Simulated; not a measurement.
# Li15Pd4: structure and electronic properties, part 3 of 3

This session takes Li15Pd4 and sets out to find the equilibrium cell and compute bands, density of states and charges.

DFT PBEsol, scalar-relativistic, plane waves, PAW. Earlier steps stand in the parts before.

### 4 Bands, states and charges

Input file input.yaml:

```yaml
crystal:
  lattice:
    - [-5.260604703, 5.260604703, 5.260604703]
    - [5.260604703, -5.260604703, 5.260604703]
    - [5.260604703, 5.260604703, -5.260604703]
  atoms:
    - { symbol: Li, position: [0.75, 0.375, 0.625] }
    - { symbol: Li, position: [0.25, 0.125, 0.875] }
    - { symbol: Li, position: [0.375, 0.625, 0.75] }
    - { symbol: Li, position: [0.125, 0.875, 0.25] }
    - { symbol: Li, position: [0.875, 0.25, 0.125] }
    - { symbol: Li, position: [0.625, 0.75, 0.375] }
    - { symbol: Li, position: [0.6171931755, 0.341976469, 0.0370416891] }
    - { symbol: Li, position: [0.8828068245, 0.9198485135, 0.7247832935] }
    - { symbol: Li, position: [0.6950652201, 0.158023531, 0.7752167065] }
    - { symbol: Li, position: [0.8049347799, 0.5801514865, 0.4629583109] }
    - { symbol: Li, position: [0.3828068245, 0.2247832935, 0.4198485135] }
    - { symbol: Li, position: [0.1171931755, 0.5370416891, 0.841976469] }
    - { symbol: Li, position: [0.3049347799, 0.9629583109, 0.0801514865] }
    - { symbol: Li, position: [0.1950652201, 0.2752167065, 0.658023531] }
    - { symbol: Li, position: [0.9198485135, 0.7247832935, 0.8828068245] }
    - { symbol: Li, position: [0.341976469, 0.0370416891, 0.6171931755] }
    - { symbol: Li, position: [0.5801514865, 0.4629583109, 0.8049347799] }
    - { symbol: Li, position: [0.158023531, 0.7752167065, 0.6950652201] }
    - { symbol: Li, position: [0.5370416891, 0.841976469, 0.1171931755] }
    - { symbol: Li, position: [0.2247832935, 0.4198485135, 0.3828068245] }
    - { symbol: Li, position: [0.2752167065, 0.658023531, 0.1950652201] }
    - { symbol: Li, position: [0.9629583109, 0.0801514865, 0.3049347799] }
    - { symbol: Li, position: [0.4629583109, 0.8049347799, 0.5801514865] }
    - { symbol: Li, position: [0.7752167065, 0.6950652201, 0.158023531] }
    - { symbol: Li, position: [0.7247832935, 0.8828068245, 0.9198485135] }
    - { symbol: Li, position: [0.0370416891, 0.6171931755, 0.341976469] }
    - { symbol: Li, position: [0.0801514865, 0.3049347799, 0.9629583109] }
    - { symbol: Li, position: [0.658023531, 0.1950652201, 0.2752167065] }
    - { symbol: Li, position: [0.4198485135, 0.3828068245, 0.2247832935] }
    - { symbol: Li, position: [0.841976469, 0.1171931755, 0.5370416891] }
    - { symbol: Pd, position: [0.9115738314, 0.5, 0.0] }
    - { symbol: Pd, position: [0.5884261686, 0.5884261686, 0.5884261686] }
    - { symbol: Pd, position: [0.5, 0.0, 0.9115738314] }
    - { symbol: Pd, position: [0.0, 0.9115738314, 0.5] }
    - { symbol: Pd, position: [0.0884261686, 0.0884261686, 0.0884261686] }
    - { symbol: Pd, position: [0.4115738314, 0.5, 0.0] }
    - { symbol: Pd, position: [0.5, 0.0, 0.4115738314] }
    - { symbol: Pd, position: [0.0, 0.4115738314, 0.5] }
basis:
  ecutwfc: 420
kpoints:
  mp_grid: { grid: [6, 6, 6] }
  band_path:
    path:
      - [[0.0, 0.0, 0.0], [0.5, -0.5, 0.5], [0.0, 0.0, 0.5], [0.0, 0.0, 0.0], [0.25, 0.25, 0.25], [0.5, -0.5, 0.5]]
      - [[0.25, 0.25, 0.25], [0.0, 0.0, 0.5]]
    npoints: 10
hamiltonian:
  xc: pbesol
scf:
  occupations: { method: gaussian, width: 0.1 }
  n_extra_bands: 95
output:
  forces: true
  stress: true
  eigenvalues: true
  populations: true
  dos: { projected: true, de: 0.02, nscf_kmesh: { grid: [9, 9, 9] } }
  bader: false
  write_density: true
  write_potential: true
  elf: true
  volumetric_format: npy
```

Launch:

```sh
dft run input.yaml --threads 8 --pin off --max-ram 22528MiB --backend cpu --events-out ev --progress --plain --runs-dir out
```

Output:

```text
Warning: RAYON_NUM_THREADS=8 ignored (pool sized by the plan → 8); use --threads N
scf.n_extra_bands = 95 over 117 filled bands (N_el = 234.0): the run solves 212 bands
Engine: dft, x86_64-unknown-linux-gnu
Pseudopotentials: kind: paw
Pseudopotential: Li, paw, valence charge 3, recommended cutoff 420 eV (normal), Li.paw
Pseudopotential: Pd, paw, valence charge 18, recommended cutoff 420 eV (normal), Pd.paw
Functional definition: PBEsol
  exchange = pbesol_x
  correlation = pbesol_c
Crystal: 38 atoms, lattice volume = 582.327 Å³
Basis set: ecut = 420 eV, 11393 PW (Γ), exchange–correlation on 128×128×128 points (8 copies of the dense FFT grid, shifted against one another)
Bands: 212, of which v1, the nominal top of the filled ones, is band 117 counted from 1 (116 counted from 0)
Symmetry: 24 space group operations
Space group: I-43d (ITA 220), of the structure as read, at distance tolerance 8.4e-5 Å
k-points: 16 of 216 (time reversal used)
Non-local potential: Li, projectors of the file, l = 0: 3, l = 1: 2, l = 2: 1
Non-local potential: Pd, projectors of the file, l = 0: 2, l = 1: 2, l = 2: 2, l = 3: 1
PAW form: soft (Blöchl's): semilocal exchange-correlation on the pseudo side does not see the compensation charge
PAW frozen core: Pd, regenerated for the run's functional, and the local potential with it (the file was generated under x = pbe(κ = 0.804, μ = 0.2195149727645171), c = pbe(β = 0.06672455060314922))
PAW one-centre angular grid: Li, 110 points (default); XC on 64 Gauss nodes
PAW one-centre angular grid: Pd, 590 points (default); XC on 64 Gauss nodes
Initial density: superposition of atomic densities (neutral atoms: chi_scale 0, normalization atom), corrected by the library's trained network
Initial wavefunctions: pseudopotential atomic-orbital guess
Functional: x = pbesol(κ = 0.804, μ = 0.12345679012345678), c = pbesol(β = 0.046)
SCF iter   1: F=—  HF=-61351.634698 eV  |F-HF|=—  |Δ(HF+E_count)|=         —  Δρ=3.28e-3  dr2=5.34e-2  ethr=1.77e-3  ⟨swp⟩=5.7  Hψ=14473  notcnv=0  defer=936
preconditioner: auto → Kerker (q_TF=auto, 2.344 Å⁻¹)  [metal: Δε(μ)=0.007 eV  Ē_g=9.650 eV  σ=0.100 eV  W_gap=0.04  n_scr=134 (ndim 8)  ℏωp=16.1 eV  f_vac=0.000  D(μ)=10.04/eV (n_scr^D=54)]
SCF iter   2: F=—  HF=-61351.613636 eV  |F-HF|=—  |Δ(HF+E_count)|=   2.11e-2  Δρ=1.26e-3  dr2=7.47e-3  ethr=2.28e-5  ⟨swp⟩=2.0  Hψ=5567  notcnv=0  defer=966
SCF iter   3: F=—  HF=-61351.610227 eV  |F-HF|=—  |Δ(HF+E_count)|=   3.41e-3  Δρ=2.46e-4  dr2=4.94e-4  ethr=3.19e-6  ⟨swp⟩=2.0  Hψ=3288  notcnv=0  defer=966
SCF iter   4: F=—  HF=-61351.610214 eV  |F-HF|=—  |Δ(HF+E_count)|=   1.29e-5  Δρ=8.60e-5  dr2=1.01e-4  ethr=2.11e-7  ⟨swp⟩=1.9  Hψ=2164  notcnv=0  defer=966
SCF iter   5: F=—  HF=-61351.610192 eV  |F-HF|=—  |Δ(HF+E_count)|=   2.16e-5  Δρ=2.14e-5  dr2=4.82e-6  ethr=4.31e-8  ⟨swp⟩=2.0  Hψ=2908  notcnv=0  defer=966
SCF iter   6: F=—  HF=-61351.609459 eV  |F-HF|=—  |Δ(HF+E_count)|=   7.33e-4  Δρ=4.43e-6  dr2=1.63e-7  ethr=2.06e-9  ⟨swp⟩=2.0  Hψ=2910  notcnv=0  defer=966
SCF iter   7: F=-61351.609459 eV  HF=-61351.609459 eV  |F-HF|=8.29e-10  |Δ(HF+E_count)|=   5.40e-9  Δρ=9.46e-7  dr2=6.58e-9  ethr=4.27e-11  ⟨swp⟩=16.0  Hψ=25065  notcnv=0
SCF 1 converged in 7 iterations: F = -61351.609459 eV  dr2 = 6.58e-9
NSCF: frozen V_eff on 62 k-points
NSCF: frozen V_eff on 35 k-points
SCF converged after 7 iterations
Free energy (F): -61351.609459 eV
Harris-Foulkes:  -61351.609459 eV  (|F-HF|=8.29e-10)
Internal energy: -61351.559423 eV  (E = F + TS)
E sigma→0 (E₀):  -61351.584441 eV
Entropy (-TS):   -0.050036 eV (-1.317 meV/atom)
Fermi energy:    5.433851 eV
--- Per-component energies (eV) ---
  E_band       = -5429.400575
  E_kinetic    = 4796.707288
  E_local      = -29236.718654  (includes V_loc(G=0)·N_el)
  E_nonlocal   = 758.878961
  E_hartree    = 11676.254136
  E_xc         = -1654.822240
  E_vxc        = -2095.352942  (∫ρ·V_xc dr)
  E_paw        = -30076.068671  (= ΣΔE_a)
  E_vpaw       = -3005.421914  (= ΣTr[D̂ρ^β])
  E_aug_tail   = 0.002077  (compensation charges beyond the density's cutoff)
  E_ewald      = -17618.212512
  E_core_change = 2.420193  (= ΣΔE_core)
  E_smearing   = -0.050036  (= −TS)
  E_closure    = 0.000000  (closes the sum)
  Σ components = -61351.609459   (vs F -61351.609459, Δ=0.00e0)
--- Forces (eV/Å), atoms counted from 1 ---
  atom   1  Li     0.00000000    -0.00000000     0.00000000
  atom   2  Li     0.00000000    -0.00000000    -0.00000000
  atom   3  Li     0.00000000    -0.00000000     0.00000000
  atom   4  Li     0.00000000    -0.00000000     0.00000000
  atom   5  Li    -0.00000000     0.00000000    -0.00000000
  atom   6  Li     0.00000000     0.00000000     0.00000000
  atom   7  Li     0.00071464    -0.00062888     0.00067406
  atom   8  Li     0.00071464     0.00062888    -0.00067406
  atom   9  Li    -0.00071464    -0.00062888    -0.00067406
  atom  10  Li    -0.00071464     0.00062888     0.00067406
  atom  11  Li     0.00071464    -0.00067406     0.00062888
  atom  12  Li     0.00071464     0.00067406    -0.00062888
  atom  13  Li    -0.00071464     0.00067406     0.00062888
  atom  14  Li    -0.00071464    -0.00067406    -0.00062888
  atom  15  Li     0.00062888    -0.00067406     0.00071464
  atom  16  Li    -0.00062888     0.00067406     0.00071464
  atom  17  Li     0.00062888     0.00067406    -0.00071464
  atom  18  Li    -0.00062888    -0.00067406    -0.00071464
  atom  19  Li     0.00067406    -0.00062888     0.00071464
  atom  20  Li    -0.00067406     0.00062888     0.00071464
  atom  21  Li    -0.00067406    -0.00062888    -0.00071464
  atom  22  Li     0.00067406     0.00062888    -0.00071464
  atom  23  Li     0.00067406    -0.00071464     0.00062888
  atom  24  Li    -0.00067406    -0.00071464    -0.00062888
  atom  25  Li    -0.00067406     0.00071464     0.00062888
  atom  26  Li     0.00067406     0.00071464    -0.00062888
  atom  27  Li     0.00062888    -0.00071464     0.00067406
  atom  28  Li    -0.00062888    -0.00071464    -0.00067406
  atom  29  Li     0.00062888     0.00071464    -0.00067406
  atom  30  Li    -0.00062888     0.00071464     0.00067406
  atom  31  Pd     0.00019439    -0.00019439    -0.00019439
  atom  32  Pd     0.00019439     0.00019439     0.00019439
  atom  33  Pd    -0.00019439    -0.00019439     0.00019439
  atom  34  Pd    -0.00019439     0.00019439    -0.00019439
  atom  35  Pd     0.00019439     0.00019439     0.00019439
  atom  36  Pd     0.00019439    -0.00019439    -0.00019439
  atom  37  Pd    -0.00019439    -0.00019439     0.00019439
  atom  38  Pd    -0.00019439     0.00019439    -0.00019439
  max |Σ_I F_I| component: 2.94e-17 eV/Å
--- Stress (GPa, compression-positive) ---
        0.003086       0.000000      -0.000000
       -0.000000       0.003086       0.000000
       -0.000000       0.000000       0.003086
  P = ⅓ Tr σ = 0.0031 GPa (0.031 kbar)
--- Band table (eV; the first three rows and the last of 16) ---
  k-point 0: bands = ["-78.4404", "-78.4404", "-78.4404", "-78.4404", "-78.4404", "-78.4404", "-78.4404", "-78.4404", "-44.2068", "-44.2068", "-44.2067", "-44.2067", "-44.2067", "-44.2062", "-44.2062", "-44.2062", "-44.2062", "-44.2062", "-44.2061", "-44.2061", "-44.2061", "-44.2059", "-44.2059", "-44.2059", "-44.2055", "-44.2052", "-44.2052", "-44.2052", "-44.2047", "-44.2047", "-44.2047", "-44.2047", "-39.8946", "-39.8805", "-39.8805", "-39.8805", "-39.8786", "-39.8786", "-39.8563", "-39.8563", "-39.8563", "-39.8557", "-39.8533", "-39.8533", "-39.8533", "-39.8501", "-39.8412", "-39.8412", "-39.8370", "-39.8370", "-39.8370", "-39.8346", "-39.8346", "-39.8346", "-39.8326", "-39.8326", "-39.8297", "-39.8297", "-39.8297", "-39.8288", "-39.8288", "-39.8288", "0.8855", "2.1388", "2.1388", "2.1388", "2.2251", "2.2251", "2.2251", "2.5548", "2.5548", "2.6049", "2.6770", "2.6770", "2.7253", "2.7253", "2.7253", "2.7552", "2.8269", "2.8269", "2.8269", "2.9141", "2.9141", "2.9141", "2.9172", "2.9172", "2.9787", "2.9787", "2.9787", "2.9833", "2.9833", "2.9833", "3.0673", "3.0673", "3.1154", "3.1154", "3.1154", "3.1797", "3.1797", "3.1797", "3.1922", "3.1922", "3.1922", "3.2928", "3.4309", "3.4309", "3.4309", "3.4861", "3.4861", "3.4861", "3.8087", "3.8087", "3.9643", "3.9643", "3.9643", "4.6286", "5.6837", "5.6837", "5.6837", "6.3539", "6.3539", "6.8041", "6.8041", "6.8041", "6.8083", "6.8784", "6.8784", "6.8784", "6.9558", "6.9558", "7.1491", "7.1491", "7.1491", "8.3935", "8.3935", "8.3935", "9.1093", "9.1093", "9.1093", "9.7824", "9.7824", "9.8133", "9.8133", "9.8133", "10.1444", "10.4636", "10.9969", "10.9969", "10.9969", "11.0170", "11.0170", "11.0170", "11.1557", "11.1557", "11.7102", "11.7102", "11.7102", "12.2995", "12.9557", "12.9557", "12.9557", "13.1051", "13.1051", "13.1051", "13.3760", "13.3760", "13.5472", "13.5472", "13.5472", "13.6713", "13.6713", "13.6713", "14.4750", "14.4750", "14.4750", "14.5933", "15.1836", "15.1836", "15.2763", "15.2763", "15.2763", "15.2973", "15.5621", "16.1794", "16.1794", "16.1794", "16.3304", "16.3304", "16.3304", "16.7631", "16.7631", "16.7631", "16.9615", "16.9615", "16.9615", "16.9739", "16.9739", "16.9739", "17.2816", "17.2816", "17.2816", "17.4300", "17.4300", "17.4300", "17.5911", "17.7165", "17.9010", "17.9010", "17.9020", "17.9020", "17.9020", "18.0021"]
[... 3 lines left out ...]
--- Löwdin populations: 38 sites ---
  site symbol       q [e]
     0     Li      2.8318
     1     Li      2.8318
     2     Li      2.8318
     3     Li      2.8318
     4     Li      2.8318
     5     Li      2.8318
     6     Li      2.8975
     7     Li      2.8975
     8     Li      2.8975
     9     Li      2.8975
    10     Li      2.8975
    11     Li      2.8975
    12     Li      2.8975
    13     Li      2.8975
    14     Li      2.8975
    15     Li      2.8975
    16     Li      2.8975
    17     Li      2.8975
    18     Li      2.8975
    19     Li      2.8975
    20     Li      2.8975
    21     Li      2.8975
    22     Li      2.8975
    23     Li      2.8975
    24     Li      2.8975
    25     Li      2.8975
    26     Li      2.8975
    27     Li      2.8975
    28     Li      2.8975
    29     Li      2.8975
    30     Pd     17.7385
    31     Pd     17.7385
    32     Pd     17.7385
    33     Pd     17.7385
    34     Pd     17.7385
    35     Pd     17.7385
    36     Pd     17.7385
    37     Pd     17.7385
  spilling = 0.023762 (of n_electrons = 234.000000)
```

Wall time 2.6 min (8 threads of Intel Xeon Platinum 8488C (Sapphire Rapids), shared host); peak memory 8.2 GiB.

Site by site:

```
atom  Löwdin electrons
 Li1              2.83
 Li2              2.83
 Li3              2.83
 Li4              2.83
 Li5              2.83
 Li6              2.83
 Li7              2.90
 Li8              2.90
 Li9              2.90
Li10              2.90
Li11              2.90
Li12              2.90
Li13              2.90
Li14              2.90
Li15              2.90
Li16              2.90
Li17              2.90
Li18              2.90
Li19              2.90
Li20              2.90
Li21              2.90
Li22              2.90
Li23              2.90
Li24              2.90
Li25              2.90
Li26              2.90
Li27              2.90
Li28              2.90
Li29              2.90
Li30              2.90
Pd31             17.74
Pd32             17.74
Pd33             17.74
Pd34             17.74
Pd35             17.74
Pd36             17.74
Pd37             17.74
Pd38             17.74
```

The Löwdin counts miss 5.56 of the 234 electrons, which the atomic orbitals do not span, so they are no charges.

From bands.tsv, the levels nearest the Fermi level at the path's corners, in eV from the Fermi level:

```tsv
point	band 114	band 115	band 116	band 117	band 118	band 119	band 120	band 121
Γ	-1.47	-1.47	-0.81	0.25	0.25	0.25	0.92	0.92
H	-0.68	-0.68	-0.68	0.58	0.58	0.58	0.58	0.58
N	-0.72	-0.45	-0.45	0.00	0.00	0.17	0.17	0.80
Γ	-1.47	-1.47	-0.81	0.25	0.25	0.25	0.92	0.92
P	-0.74	-0.74	-0.74	-0.31	-0.31	0.48	0.48	0.48
H	-0.68	-0.68	-0.68	0.58	0.58	0.58	0.58	0.58
P	-0.74	-0.74	-0.74	-0.31	-0.31	0.48	0.48	0.48
N	-0.72	-0.45	-0.45	0.00	0.00	0.17	0.17	0.80
```

Counts of states by energy window (eV from the Fermi level), total and by projection:

```csv
from,to,total,Li 2s,Pd 4d
-4,-3,10.96,7.33,2.55
-3,-2,78.93,5.79,71.34
-2,-1,8.49,4.24,2.95
-1,0,9.88,6.83,0.96
0,1,14.09,6.95,0.72
1,2,14.50,4.53,0.43
2,3,10.21,1.66,0.17
3,4,6.25,0.68,0.08
4,5,8.21,1.58,0.09
5,6,14.15,3.23,0.17
```

Below -4 eV lie 126 or so more states.

Density in a lattice plane of the grid's cell (edges 9.11 and 9.11 Å, at 0.080 of the third edge), which holds Li and Pd.

Ten even steps from ' ' (0.05 e/Å³) to '@' (13.05 e/Å³):
```
                        ::==::                  
                        ..::                    
          ::..                                  
                                                
                                                
                                                
                ..::                            
                ..                              
                                        ::      
                          ::..        ..::      
                        ::==::                  
                        ..::                    
..                                            ..
::                                          ..**
                                              ..
                                                
  ..====..                                      
..**@@%%::                                      
::##%%==                                        
  ::..                    ::..                  
```
Columns run along the first of these edges and rows up along the second, over one cell in 24 and 20 even steps from the bottom left corner. Atoms in the plane (fractional): Li at (0.96, 0.30), Pd at (0.09, 0.09).

ELF in the same plane.

Values, 12 rows by 12 columns:
```
0.34 0.36 0.13 0.15 0.14 0.27 0.50 0.43 0.31 0.40 0.43 0.40
0.31 0.31 0.14 0.58 0.21 0.30 0.27 0.31 0.17 0.19 0.46 0.35
0.37 0.37 0.12 0.17 0.22 0.16 0.38 0.07 0.24 0.07 0.44 0.31
0.40 0.31 0.36 0.30 0.36 0.26 0.29 0.10 0.07 0.36 0.34 0.37
0.34 0.28 0.34 0.17 0.28 0.06 0.35 0.29 0.35 0.19 0.17 0.08
0.37 0.34 0.40 0.37 0.31 0.34 0.39 0.48 0.29 0.06 0.88 0.12
0.12 0.30 0.43 0.36 0.34 0.29 0.50 0.43 0.32 0.09 0.07 0.27
0.88 0.11 0.39 0.24 0.23 0.32 0.27 0.31 0.36 0.39 0.29 0.32
0.07 0.32 0.31 0.37 0.33 0.35 0.38 0.08 0.10 0.39 0.16 0.38
0.29 0.47 0.40 0.32 0.09 0.06 0.29 0.11 0.30 0.43 0.35 0.30
0.48 0.29 0.47 0.31 0.09 0.28 0.34 0.29 0.31 0.38 0.32 0.36
0.39 0.48 0.27 0.34 0.33 0.31 0.39 0.48 0.26 0.34 0.33 0.31
```
Columns run along the first of these edges and rows up along the second, over one cell in 12 and 12 even steps from the bottom left corner. Atoms in the plane (fractional): Li at (0.96, 0.30), Pd at (0.09, 0.09).

Both are smooth fields of the valence electrons: close to the nuclei they are not physical.

Outside the cores ELF peaks at 0.48 between the atoms, 1.7 Å from Li.

### 5 Summary of results

The summary covers parts 1 to 3. Changes of volume or cell count from the first structure of part 1.

```
                                                               quantity                                                                         value
                                            relaxed cell (conventional)  a = 10.521 Å, b = 10.521 Å, c = 10.521 Å, α = 90.00°, β = 90.00°, γ = 90.00°
                                                   space group (0.01 Å)                                                               I-43d (No. 220)
                                                                 volume                                                                 15.32 Å³/atom
formation energy (elements from runs with the same settings, not shown)                                                                 -0.22 eV/atom
                                                                    gap                                                                  none (metal)
                                              states at the Fermi level                                                          9.55 per eV per cell
```

What this shows: Relaxation lowered the volume by 1.1 %. A measured lattice constant a of Li15Pd4 is 10.676 Å (powder; quoted in “The high-pressure lithium–palladium and lithium–palladium–hydrogen systems”, 2022, pmc:9296626); the calculated 10.521 Å misses it by -1.4 %. That is the cell relaxed with PBEsol, without thermal expansion or zero-point motion. There is no gap at this level.
